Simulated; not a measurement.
# CHBr (singlet): PBE, BLYP, r2SCAN, B97M-V, PBE0, B3LYP, wB97M-V, B2PLYP over vertical spin and charge gaps, def2-QZVPP

Aim: run CHBr (singlet) with these functionals over vertical spin and charge gaps, and hold them against the top wave-function level at the same points.

Method: def2-QZVPP, all electrons in the functionals, frozen cores in the correlation of double hybrids and RPA; program: unnamed code, Gaussian basis.

Plan: PBE, BLYP, r2SCAN, B97M-V, PBE0, B3LYP, wB97M-V, B2PLYP, at charge 0, singlet; charge 0, triplet; charge 1, doublet.

6 further runs of the same task are left out: 6 set aside as unsound or not needed.

### 1 The system

The geometry is a PBE0/def2-TZVP stationary point (not a proven minimum). No spin-orbit coupling is included. The filled d shell of Br may be among the frozen orbitals whatever the setting's name suggests; the logs give the count.

3 atoms, charge 0, spin multiplicity 1.

Atoms are counted from 1 here; the program's logs count them from 0.

Bond lengths: C1–Br2 1.847 Å, C1–H3 1.112 Å. Angles: Br2–C1–H3 101.1°.

As a file:

```mol
CHBr
  3D, bonds by distance, orders not assigned

  3  2  0  0  0  0  0  0  0  0999 V2000
    0.0000   -0.1651    1.5775 C   0  0
    0.0000    0.0135   -0.2610 Br  0  0
    0.0000    0.8997    1.8962 H   0  0
  1  2  8  0
  1  3  8  0
M  END
```

No dispersion term is added; B97M-V, wB97M-V hold VV10 nonlocal correlation. B3LYP takes the VWN-RPA correlation.

The geometry shown and the zero of energy belong to the point charge 0, singlet. The yardstick, RCCSD(T), and other wave-function levels (R restricted, U unrestricted, valence and pair active spaces) come from earlier runs.

### 2 PBE, charge 0, singlet

The input, in.yaml:

```yaml
crystal:
  periodic: [false, false, false]
  atoms:
    - {symbol: C, position_ang: [0.000000, -0.165125, 1.577476]}
    - {symbol: Br, position_ang: [0.000000, 0.013471, -0.261037]}
    - {symbol: H, position_ang: [0.000000, 0.899734, 1.896240]}
basis:
  gaussian: {orbitals: "def2-QZVPP.json"}
magnetization: {spin_polarized: true, initial_magnetization: 0}
hamiltonian: {xc: {name: PBE}}
output: {orbitals: {seedname: orbitals}}
```

Launch:

```bash
$ dft run in.yaml --threads 1 --pin off --events-out ev --progress --plain --max-ram 2393MiB
```

Output:

```text
Functional definition: PBE
  name "PBE"
  cite "Perdew, Burke & Ernzerhof, Phys. Rev. Lett. 77, 3865 (1996) doi:10.1103/PhysRevLett.77.3865"
  parent pbe
  parameter kappa = 0.804
  parameter beta = 0.06672455060314922
  exchange = pbe_x(kappa = kappa, mu = beta*pi^2/3)
  correlation = pbe_c(beta = beta)
706 factors; their error is unknown
mean field evaluation 1: about -71074.4261 eV, gradient 4.9e1 eV
mean field evaluation 2: about -71008.8852 eV, gradient 9.7e1 eV
mean field evaluation 4: about -71085.5060 eV, gradient 9.7e0 eV
mean field evaluation 8: about -71085.8484 eV, gradient 1.9e-1 eV
mean field evaluation 16: about -71085.8485 eV, gradient 4.1e-5 eV
mean field evaluation 32: about -71085.8577 eV, gradient 3.6e-2 eV
mean field -71085.89275872 eV, -2612.3583751344 hartree, gradient 2.1e-5 eV, S^2 0.331991; 7 other end points of the search recorded, 0 dependent functions left out
reference -71085.89278890 eV, -2612.3583762434 hartree; 21, 21 occupied and 155, 155 virtual orbitals, 706 factors
Total energy: -71085.89278890 eV, -2612.3583762434 hartree
```

Wall time 16 s (1 thread of Arm Neoverse V1, shared host); peak memory 0.29 GiB.

From the report: ⟨S²⟩ of the determinant 0.332 (pure singlet: 0.00).

### 3 PBE, charge 0, triplet

Changes to in.yaml since step 2:

```diff
@@ -8,3 +8,3 @@
   gaussian: {orbitals: "def2-QZVPP.json"}
-magnetization: {spin_polarized: true, initial_magnetization: 0}
+magnetization: {spin_polarized: true, initial_magnetization: 2}
 hamiltonian: {xc: {name: PBE}}
```

Same command.

Output:

```text
Functional definition: PBE
  name "PBE"
  cite "Perdew, Burke & Ernzerhof, Phys. Rev. Lett. 77, 3865 (1996) doi:10.1103/PhysRevLett.77.3865"
  parent pbe
  parameter kappa = 0.804
  parameter beta = 0.06672455060314922
  exchange = pbe_x(kappa = kappa, mu = beta*pi^2/3)
  correlation = pbe_c(beta = beta)
706 factors; their error is unknown
mean field evaluation 1: about -71069.2127 eV, gradient 5.6e1 eV
mean field evaluation 2: about -70999.3090 eV, gradient 1.0e2 eV
mean field evaluation 4: about -71085.0274 eV, gradient 9.7e0 eV
mean field evaluation 8: about -71085.4297 eV, gradient 1.2e-1 eV
mean field evaluation 16: about -71085.4213 eV, gradient 5.6e-4 eV
mean field -71085.42129859 eV, -2612.3410492942 hartree, gradient 3.5e-5 eV, S^2 2.006280; 0 other end points of the search recorded, 0 dependent functions left out
reference -71085.42133010 eV, -2612.3410504521 hartree; 22, 20 occupied and 154, 156 virtual orbitals, 706 factors
Total energy: -71085.42133010 eV, -2612.3410504521 hartree
```

It took 4.3 s on 1 thread of Arm Neoverse V1, shared host.

From the report: ⟨S²⟩ of the determinant 2.006 (pure triplet: 2.00).

From charge 0, singlet: +45.5 kJ/mol.

### 4 PBE, charge 1, doublet

Changes to in.yaml since step 3:

```diff
@@ -8,3 +8,4 @@
   gaussian: {orbitals: "def2-QZVPP.json"}
-magnetization: {spin_polarized: true, initial_magnetization: 2}
+total_charge: 1
+magnetization: {spin_polarized: true, initial_magnetization: 1}
 hamiltonian: {xc: {name: PBE}}
```

Same command.

Output:

```text
Functional definition: PBE
  name "PBE"
  cite "Perdew, Burke & Ernzerhof, Phys. Rev. Lett. 77, 3865 (1996) doi:10.1103/PhysRevLett.77.3865"
  parent pbe
  parameter kappa = 0.804
  parameter beta = 0.06672455060314922
  exchange = pbe_x(kappa = kappa, mu = beta*pi^2/3)
  correlation = pbe_c(beta = beta)
706 factors; their error is unknown
mean field evaluation 1: about -71058.7439 eV, gradient 6.1e1 eV
mean field evaluation 2: about -71000.2946 eV, gradient 1.0e2 eV
mean field evaluation 4: about -71074.1294 eV, gradient 2.1e1 eV
mean field evaluation 8: about -71076.5113 eV, gradient 2.3e-1 eV
mean field evaluation 16: about -71076.5029 eV, gradient 1.1e-3 eV
mean field evaluation 32: about -71076.0579 eV, gradient 8.6e0 eV
mean field -71076.50288478 eV, -2612.0133036316 hartree, gradient 5.8e-5 eV, S^2 0.757055; 3 other end points of the search recorded, 0 dependent functions left out
reference -71076.50291792 eV, -2612.0133048494 hartree; 21, 20 occupied and 155, 156 virtual orbitals, 706 factors
Total energy: -71076.50291792 eV, -2612.0133048494 hartree
```

Run time: 9.5 s. Hardware: 1 thread of Arm Neoverse V1, shared host; peak memory 0.28 GiB.

From the report: ⟨S²⟩ of the determinant 0.757 (pure doublet: 0.75).

From charge 0, singlet: +906.0 kJ/mol.

### 5 BLYP, charge 0, singlet

Changes to in.yaml since step 4:

```diff
@@ -8,5 +8,3 @@
   gaussian: {orbitals: "def2-QZVPP.json"}
-total_charge: 1
-magnetization: {spin_polarized: true, initial_magnetization: 1}
-hamiltonian: {xc: {name: PBE}}
-output: {orbitals: {seedname: orbitals}}
+magnetization: {spin_polarized: true, initial_magnetization: 0}
+hamiltonian: {xc: {name: BLYP}}
```

Same command.

Output:

```text
Functional definition: BLYP
  name "BLYP"
  cite "Becke, Phys. Rev. A 38, 3098 (1988) doi:10.1103/PhysRevA.38.3098"
  cite "Lee, Yang & Parr, Phys. Rev. B 37, 785 (1988) doi:10.1103/PhysRevB.37.785"
  parameter beta = 0.0042
  parameter a = 0.04918
  parameter b = 0.132
  parameter c = 0.2533
  parameter d = 0.349
  exchange = b88_x(beta = beta)
  correlation = lyp_c(a = a, b = b, c = c, d = d)
706 factors; their error is unknown
mean field evaluation 1: about -71085.4737 eV, gradient 5.2e1 eV
mean field evaluation 2: about -71011.9947 eV, gradient 9.9e1 eV
mean field evaluation 4: about -71097.6129 eV, gradient 1.2e1 eV
mean field evaluation 8: about -71098.2660 eV, gradient 1.7e-1 eV
mean field evaluation 16: about -71098.2558 eV, gradient 8.9e-5 eV
mean field evaluation 32: about -71098.2652 eV, gradient 6.4e-2 eV
mean field -71098.27780238 eV, -2612.8135170940 hartree, gradient 8.7e-6 eV, S^2 0.239865; 7 other end points of the search recorded, 0 dependent functions left out
reference -71098.27805284 eV, -2612.8135262981 hartree; 21, 21 occupied and 155, 155 virtual orbitals, 706 factors
Total energy: -71098.27805284 eV, -2612.8135262981 hartree
```

Wall time 16 s (1 thread of Arm Neoverse V1, shared host); peak memory 0.29 GiB.

From the report: ⟨S²⟩ of the determinant 0.240 (pure singlet: 0.00).

### 6 BLYP, charge 0, triplet

Changes to in.yaml since step 5:

```diff
@@ -8,3 +8,3 @@
   gaussian: {orbitals: "def2-QZVPP.json"}
-magnetization: {spin_polarized: true, initial_magnetization: 0}
+magnetization: {spin_polarized: true, initial_magnetization: 2}
 hamiltonian: {xc: {name: BLYP}}
```

Same command.

Output:

```text
Functional definition: BLYP
  name "BLYP"
  cite "Becke, Phys. Rev. A 38, 3098 (1988) doi:10.1103/PhysRevA.38.3098"
  cite "Lee, Yang & Parr, Phys. Rev. B 37, 785 (1988) doi:10.1103/PhysRevB.37.785"
  parameter beta = 0.0042
  parameter a = 0.04918
  parameter b = 0.132
  parameter c = 0.2533
  parameter d = 0.349
  exchange = b88_x(beta = beta)
  correlation = lyp_c(a = a, b = b, c = c, d = d)
706 factors; their error is unknown
mean field evaluation 1: about -71080.0858 eV, gradient 5.9e1 eV
mean field evaluation 2: about -71004.7427 eV, gradient 1.1e2 eV
mean field evaluation 4: about -71097.1606 eV, gradient 1.1e1 eV
mean field evaluation 8: about -71097.7028 eV, gradient 1.2e-1 eV
mean field evaluation 16: about -71097.6943 eV, gradient 4.9e-4 eV
mean field -71097.69428121 eV, -2612.7920730865 hartree, gradient 2.9e-5 eV, S^2 2.005503; 0 other end points of the search recorded, 0 dependent functions left out
reference -71097.69453621 eV, -2612.7920824575 hartree; 22, 20 occupied and 154, 156 virtual orbitals, 706 factors
Total energy: -71097.69453621 eV, -2612.7920824575 hartree
```

Wall time 4.2 s (1 thread of Arm Neoverse V1, shared host).

From the report: ⟨S²⟩ of the determinant 2.006 (pure triplet: 2.00).

From charge 0, singlet: +56.3 kJ/mol.

### 7 BLYP, charge 1, doublet

Changes to in.yaml since step 6:

```diff
@@ -8,3 +8,4 @@
   gaussian: {orbitals: "def2-QZVPP.json"}
-magnetization: {spin_polarized: true, initial_magnetization: 2}
+total_charge: 1
+magnetization: {spin_polarized: true, initial_magnetization: 1}
 hamiltonian: {xc: {name: BLYP}}
```

Same command.

Output:

```text
Functional definition: BLYP
  name "BLYP"
  cite "Becke, Phys. Rev. A 38, 3098 (1988) doi:10.1103/PhysRevA.38.3098"
  cite "Lee, Yang & Parr, Phys. Rev. B 37, 785 (1988) doi:10.1103/PhysRevB.37.785"
  parameter beta = 0.0042
  parameter a = 0.04918
  parameter b = 0.132
  parameter c = 0.2533
  parameter d = 0.349
  exchange = b88_x(beta = beta)
  correlation = lyp_c(a = a, b = b, c = c, d = d)
706 factors; their error is unknown
mean field evaluation 1: about -71069.0093 eV, gradient 6.6e1 eV
mean field evaluation 2: about -71001.7347 eV, gradient 1.1e2 eV
mean field evaluation 4: about -71084.8482 eV, gradient 2.8e1 eV
mean field evaluation 8: about -71089.0007 eV, gradient 2.5e-1 eV
mean field evaluation 16: about -71088.9920 eV, gradient 1.1e-3 eV
mean field evaluation 32: about -71086.5234 eV, gradient 1.1e1 eV
mean field -71088.99199974 eV, -2612.4722701409 hartree, gradient 7.7e-5 eV, S^2 0.755439; 3 other end points of the search recorded, 0 dependent functions left out
reference -71088.99225814 eV, -2612.4722796370 hartree; 21, 20 occupied and 155, 156 virtual orbitals, 706 factors
Total energy: -71088.99225814 eV, -2612.4722796370 hartree
```

It took 10 s on 1 thread of Arm Neoverse V1, shared host; peak memory 0.28 GiB.

From the report: ⟨S²⟩ of the determinant 0.755 (pure doublet: 0.75).

From charge 0, singlet: +895.9 kJ/mol.

### 8 r2SCAN, charge 0, singlet

Changes to in.yaml since step 7:

```diff
@@ -8,4 +8,3 @@
   gaussian: {orbitals: "def2-QZVPP.json"}
-total_charge: 1
-magnetization: {spin_polarized: true, initial_magnetization: 1}
-hamiltonian: {xc: {name: BLYP}}
+magnetization: {spin_polarized: true, initial_magnetization: 0}
+hamiltonian: {xc: {name: r2SCAN}}
```

The command is unchanged.

Output, cut to the lines that bear on the results:

```text
Functional definition: r2SCAN
  name "r2SCAN"
  cite "Furness, Kaplan, Ning, Perdew & Sun, J. Phys. Chem. Lett. 11, 8208 (2020) doi:10.1021/acs.jpclett.0c02405"
  cite "Furness, Kaplan, Ning, Perdew & Sun, J. Phys. Chem. Lett. 11, 9248 (2020) doi:10.1021/acs.jpclett.0c03077"
  parent r2scan
[...]
706 factors; their error is unknown
[...]
mean field -71096.65629053 eV, -2612.7539276325 hartree, gradient 6.7e-5 eV, S^2 0.523200; 4 other end points of the search recorded, 0 dependent functions left out
reference -71096.65630224 eV, -2612.7539280627 hartree; 21, 21 occupied and 155, 155 virtual orbitals, 706 factors
Total energy: -71096.65630224 eV, -2612.7539280627 hartree
```

It took 37 s on 1 thread of Arm Neoverse V1, shared host; peak memory 0.33 GiB.

From the report: ⟨S²⟩ of the determinant 0.523 (pure singlet: 0.00). The determinant is far from a pure spin state, so its energy mixes those of several spin states (harmless only where they are near-degenerate, as at dissociation).

### 9 r2SCAN, charge 0, triplet

Changes to in.yaml since step 8:

```diff
@@ -8,3 +8,3 @@
   gaussian: {orbitals: "def2-QZVPP.json"}
-magnetization: {spin_polarized: true, initial_magnetization: 0}
+magnetization: {spin_polarized: true, initial_magnetization: 2}
 hamiltonian: {xc: {name: r2SCAN}}
```

The command is unchanged.

Output:

```text
Functional definition: r2SCAN
  name "r2SCAN"
  cite "Furness, Kaplan, Ning, Perdew & Sun, J. Phys. Chem. Lett. 11, 8208 (2020) doi:10.1021/acs.jpclett.0c02405"
  cite "Furness, Kaplan, Ning, Perdew & Sun, J. Phys. Chem. Lett. 11, 9248 (2020) doi:10.1021/acs.jpclett.0c03077"
  parent r2scan
  parameter k0 = 0.174
  parameter k1 = 0.065
  parameter a1 = 4.9479
  exchange = r2scan_x(k0 = k0, k1 = k1, a1 = a1)
  correlation = r2scan_c
706 factors; their error is unknown
mean field evaluation 1: about -71084.2735 eV, gradient 4.7e1 eV
mean field evaluation 2: about -71035.4395 eV, gradient 8.9e1 eV
mean field evaluation 4: about -71096.1768 eV, gradient 6.1e0 eV
mean field evaluation 8: about -71096.3433 eV, gradient 7.7e-2 eV
mean field evaluation 16: about -71096.3335 eV, gradient 3.1e-4 eV
mean field -71096.33354071 eV, -2612.7420667954 hartree, gradient 2.7e-5 eV, S^2 2.011933; 0 other end points of the search recorded, 0 dependent functions left out
reference -71096.33355264 eV, -2612.7420672338 hartree; 22, 20 occupied and 154, 156 virtual orbitals, 706 factors
Total energy: -71096.33355264 eV, -2612.7420672338 hartree
```

It took 9.5 s on 1 thread of Arm Neoverse V1, shared host.

From the report: ⟨S²⟩ of the determinant 2.012 (pure triplet: 2.00).

From charge 0, singlet: +31.1 kJ/mol.

### 10 r2SCAN, charge 1, doublet

Changes to in.yaml since step 9:

```diff
@@ -8,3 +8,4 @@
   gaussian: {orbitals: "def2-QZVPP.json"}
-magnetization: {spin_polarized: true, initial_magnetization: 2}
+total_charge: 1
+magnetization: {spin_polarized: true, initial_magnetization: 1}
 hamiltonian: {xc: {name: r2SCAN}}
```

Same command.

Output:

```text
Functional definition: r2SCAN
  name "r2SCAN"
  cite "Furness, Kaplan, Ning, Perdew & Sun, J. Phys. Chem. Lett. 11, 8208 (2020) doi:10.1021/acs.jpclett.0c02405"
  cite "Furness, Kaplan, Ning, Perdew & Sun, J. Phys. Chem. Lett. 11, 9248 (2020) doi:10.1021/acs.jpclett.0c03077"
  parent r2scan
  parameter k0 = 0.174
  parameter k1 = 0.065
  parameter a1 = 4.9479
  exchange = r2scan_x(k0 = k0, k1 = k1, a1 = a1)
  correlation = r2scan_c
706 factors; their error is unknown
mean field evaluation 1: about -71075.5613 eV, gradient 4.9e1 eV
mean field evaluation 2: about -71045.7412 eV, gradient 8.1e1 eV
mean field evaluation 4: about -71086.7638 eV, gradient 7.7e0 eV
mean field evaluation 8: about -71087.1007 eV, gradient 1.4e-1 eV
mean field evaluation 16: about -71087.0905 eV, gradient 5.9e-3 eV
mean field -71087.09047865 eV, -2612.4023905297 hartree, gradient 6.8e-5 eV, S^2 0.764127; 2 other end points of the search recorded, 0 dependent functions left out
reference -71087.09049026 eV, -2612.4023909567 hartree; 21, 20 occupied and 155, 156 virtual orbitals, 706 factors
Total energy: -71087.09049026 eV, -2612.4023909567 hartree
```

It took 13 s on 1 thread of Arm Neoverse V1, shared host.

From the report: ⟨S²⟩ of the determinant 0.764 (pure doublet: 0.75).

From charge 0, singlet: +923.0 kJ/mol.

### 11 B97M-V, charge 0, singlet

Changes to in.yaml since step 10:

```diff
@@ -8,4 +8,3 @@
   gaussian: {orbitals: "def2-QZVPP.json"}
-total_charge: 1
-magnetization: {spin_polarized: true, initial_magnetization: 1}
-hamiltonian: {xc: {name: r2SCAN}}
+magnetization: {spin_polarized: true, initial_magnetization: 0}
+hamiltonian: {xc: {name: B97M-V}}
```

Launched as before.

Output, cut to the lines that bear on the results:

```text
Functional definition: B97M-V
  name "B97M-V"
  cite "Mardirossian & Head-Gordon, J. Chem. Phys. 142, 074111 (2015) doi:10.1063/1.4907719"
  cite "Becke, J. Chem. Phys. 107, 8554 (1997) doi:10.1063/1.475007"
  cite "Vydrov & Van Voorhis, J. Chem. Phys. 133, 244103 (2010) doi:10.1063/1.3521275"
  # Of w^i u^j: cxij and so on, Table III.
[...]
  gx(w, u) = cx00 + cx01*u + cx02*u^2 + (cx10 + cx11*u)*w
  gss(w, u) = css00 + css02*u^2 + css10*w + (css32*w^3 + css42*w^4)*u^2
  gos(w, u) = cos00 + cos01*u + cos03*u^3 + cos10*w + cos32*w^3*u^2
[...]
      + integral(e_c_pw_mod_opposite_spin*gos(b97_w_opposite, b97_u_opposite)) + vv10(b, c)
706 factors; their error is unknown
[...]
mean field -71085.10635972 eV, -2612.3294755040 hartree, gradient 3.1e-5 eV, S^2 0.164051; 6 other end points of the search recorded, 0 dependent functions left out
reference -71085.10640461 eV, -2612.3294771539 hartree; 21, 21 occupied and 155, 155 virtual orbitals, 706 factors
Total energy: -71085.10640461 eV, -2612.3294771539 hartree
```

Run time: 96 s. Hardware: 1 thread of Arm Neoverse V1, shared host; peak memory 0.41 GiB.

From the report: ⟨S²⟩ of the determinant 0.164 (pure singlet: 0.00).

### 12 B97M-V, charge 0, triplet

Changes to in.yaml since step 11:

```diff
@@ -8,3 +8,3 @@
   gaussian: {orbitals: "def2-QZVPP.json"}
-magnetization: {spin_polarized: true, initial_magnetization: 0}
+magnetization: {spin_polarized: true, initial_magnetization: 2}
 hamiltonian: {xc: {name: B97M-V}}
```

The command is unchanged.

Output, cut to the lines that bear on the results:

```text
Functional definition: B97M-V
  name "B97M-V"
  cite "Mardirossian & Head-Gordon, J. Chem. Phys. 142, 074111 (2015) doi:10.1063/1.4907719"
  cite "Becke, J. Chem. Phys. 107, 8554 (1997) doi:10.1063/1.475007"
  cite "Vydrov & Van Voorhis, J. Chem. Phys. 133, 244103 (2010) doi:10.1063/1.3521275"
  # Of w^i u^j: cxij and so on, Table III.
[...]
  gx(w, u) = cx00 + cx01*u + cx02*u^2 + (cx10 + cx11*u)*w
  gss(w, u) = css00 + css02*u^2 + css10*w + (css32*w^3 + css42*w^4)*u^2
  gos(w, u) = cos00 + cos01*u + cos03*u^3 + cos10*w + cos32*w^3*u^2
[...]
      + integral(e_c_pw_mod_opposite_spin*gos(b97_w_opposite, b97_u_opposite)) + vv10(b, c)
706 factors; their error is unknown
[...]
mean field -71084.55647538 eV, -2612.3092676274 hartree, gradient 1.3e-5 eV, S^2 2.011453; 0 other end points of the search recorded, 0 dependent functions left out
reference -71084.55652155 eV, -2612.3092693241 hartree; 22, 20 occupied and 154, 156 virtual orbitals, 706 factors
Total energy: -71084.55652155 eV, -2612.3092693241 hartree
```

Wall time 19 s (1 thread of Arm Neoverse V1, shared host); peak memory 0.26 GiB.

From the report: ⟨S²⟩ of the determinant 2.011 (pure triplet: 2.00).

From charge 0, singlet: +53.1 kJ/mol.

### 13 B97M-V, charge 1, doublet

Changes to in.yaml since step 12:

```diff
@@ -8,3 +8,4 @@
   gaussian: {orbitals: "def2-QZVPP.json"}
-magnetization: {spin_polarized: true, initial_magnetization: 2}
+total_charge: 1
+magnetization: {spin_polarized: true, initial_magnetization: 1}
 hamiltonian: {xc: {name: B97M-V}}
```

Launched as before.

Output, cut to the lines that bear on the results:

```text
Functional definition: B97M-V
  name "B97M-V"
  cite "Mardirossian & Head-Gordon, J. Chem. Phys. 142, 074111 (2015) doi:10.1063/1.4907719"
  cite "Becke, J. Chem. Phys. 107, 8554 (1997) doi:10.1063/1.475007"
  cite "Vydrov & Van Voorhis, J. Chem. Phys. 133, 244103 (2010) doi:10.1063/1.3521275"
  # Of w^i u^j: cxij and so on, Table III.
[...]
  gx(w, u) = cx00 + cx01*u + cx02*u^2 + (cx10 + cx11*u)*w
  gss(w, u) = css00 + css02*u^2 + css10*w + (css32*w^3 + css42*w^4)*u^2
  gos(w, u) = cos00 + cos01*u + cos03*u^3 + cos10*w + cos32*w^3*u^2
[...]
      + integral(e_c_pw_mod_opposite_spin*gos(b97_w_opposite, b97_u_opposite)) + vv10(b, c)
706 factors; their error is unknown
[...]
mean field -71075.47703595 eV, -2611.9756043826 hartree, gradient 5.5e-5 eV, S^2 0.765770; 2 other end points of the search recorded, 0 dependent functions left out
reference -71075.47708312 eV, -2611.9756061160 hartree; 21, 20 occupied and 155, 156 virtual orbitals, 706 factors
Total energy: -71075.47708312 eV, -2611.9756061160 hartree
```

It took 22 s on 1 thread of Arm Neoverse V1, shared host; peak memory 0.26 GiB.

From the report: ⟨S²⟩ of the determinant 0.766 (pure doublet: 0.75).

From charge 0, singlet: +929.1 kJ/mol.

### 14 PBE0, charge 0, singlet

Changes to in.yaml since step 13:

```diff
@@ -8,4 +8,4 @@
   gaussian: {orbitals: "def2-QZVPP.json"}
-total_charge: 1
-magnetization: {spin_polarized: true, initial_magnetization: 1}
-hamiltonian: {xc: {name: B97M-V}}
+magnetization: {spin_polarized: true, initial_magnetization: 0}
+hamiltonian: {xc: {name: PBE0}}
+output: {orbitals: {seedname: orbitals}}
```

The command is unchanged.

Output:

```text
Functional definition: PBE0
  name "PBE0"
  cite "Adamo & Barone, J. Chem. Phys. 110, 6158 (1999) doi:10.1063/1.478522"
  cite "Perdew, Burke & Ernzerhof, Phys. Rev. Lett. 77, 3865 (1996) doi:10.1103/PhysRevLett.77.3865"
  parent pbe
  parameter a = 0.25
  parameter kappa = 0.804
  parameter beta = 0.06672455060314922
  exchange = (1 - a)*pbe_x(kappa = kappa, mu = beta*pi^2/3) + a*exact_x
  correlation = pbe_c(beta = beta)
784 factors; their error is unknown
mean field evaluation 1: about -71084.4257 eV, gradient 2.6e1 eV
mean field evaluation 2: about -71078.5127 eV, gradient 4.2e1 eV
mean field evaluation 4: about -71087.9597 eV, gradient 1.5e0 eV
mean field evaluation 8: about -71088.1467 eV, gradient 1.9e-2 eV
mean field evaluation 16: about -71088.1948 eV, gradient 7.0e-1 eV
mean field evaluation 32: about -71087.8089 eV, gradient 3.4e0 eV
mean field -71088.23151019 eV, -2612.4443226654 hartree, gradient 2.4e-5 eV, S^2 0.417273; 4 other end points of the search recorded, 0 dependent functions left out
reference -71088.23153321 eV, -2612.4443235114 hartree; 21, 21 occupied and 155, 155 virtual orbitals, 784 factors
Total energy: -71088.23153321 eV, -2612.4443235114 hartree
```

Wall time 18 s (1 thread of Arm Neoverse V1, shared host); peak memory 0.37 GiB.

From the report: ⟨S²⟩ of the determinant 0.417 (pure singlet: 0.00).

(Part 1 of 2 ends here.)
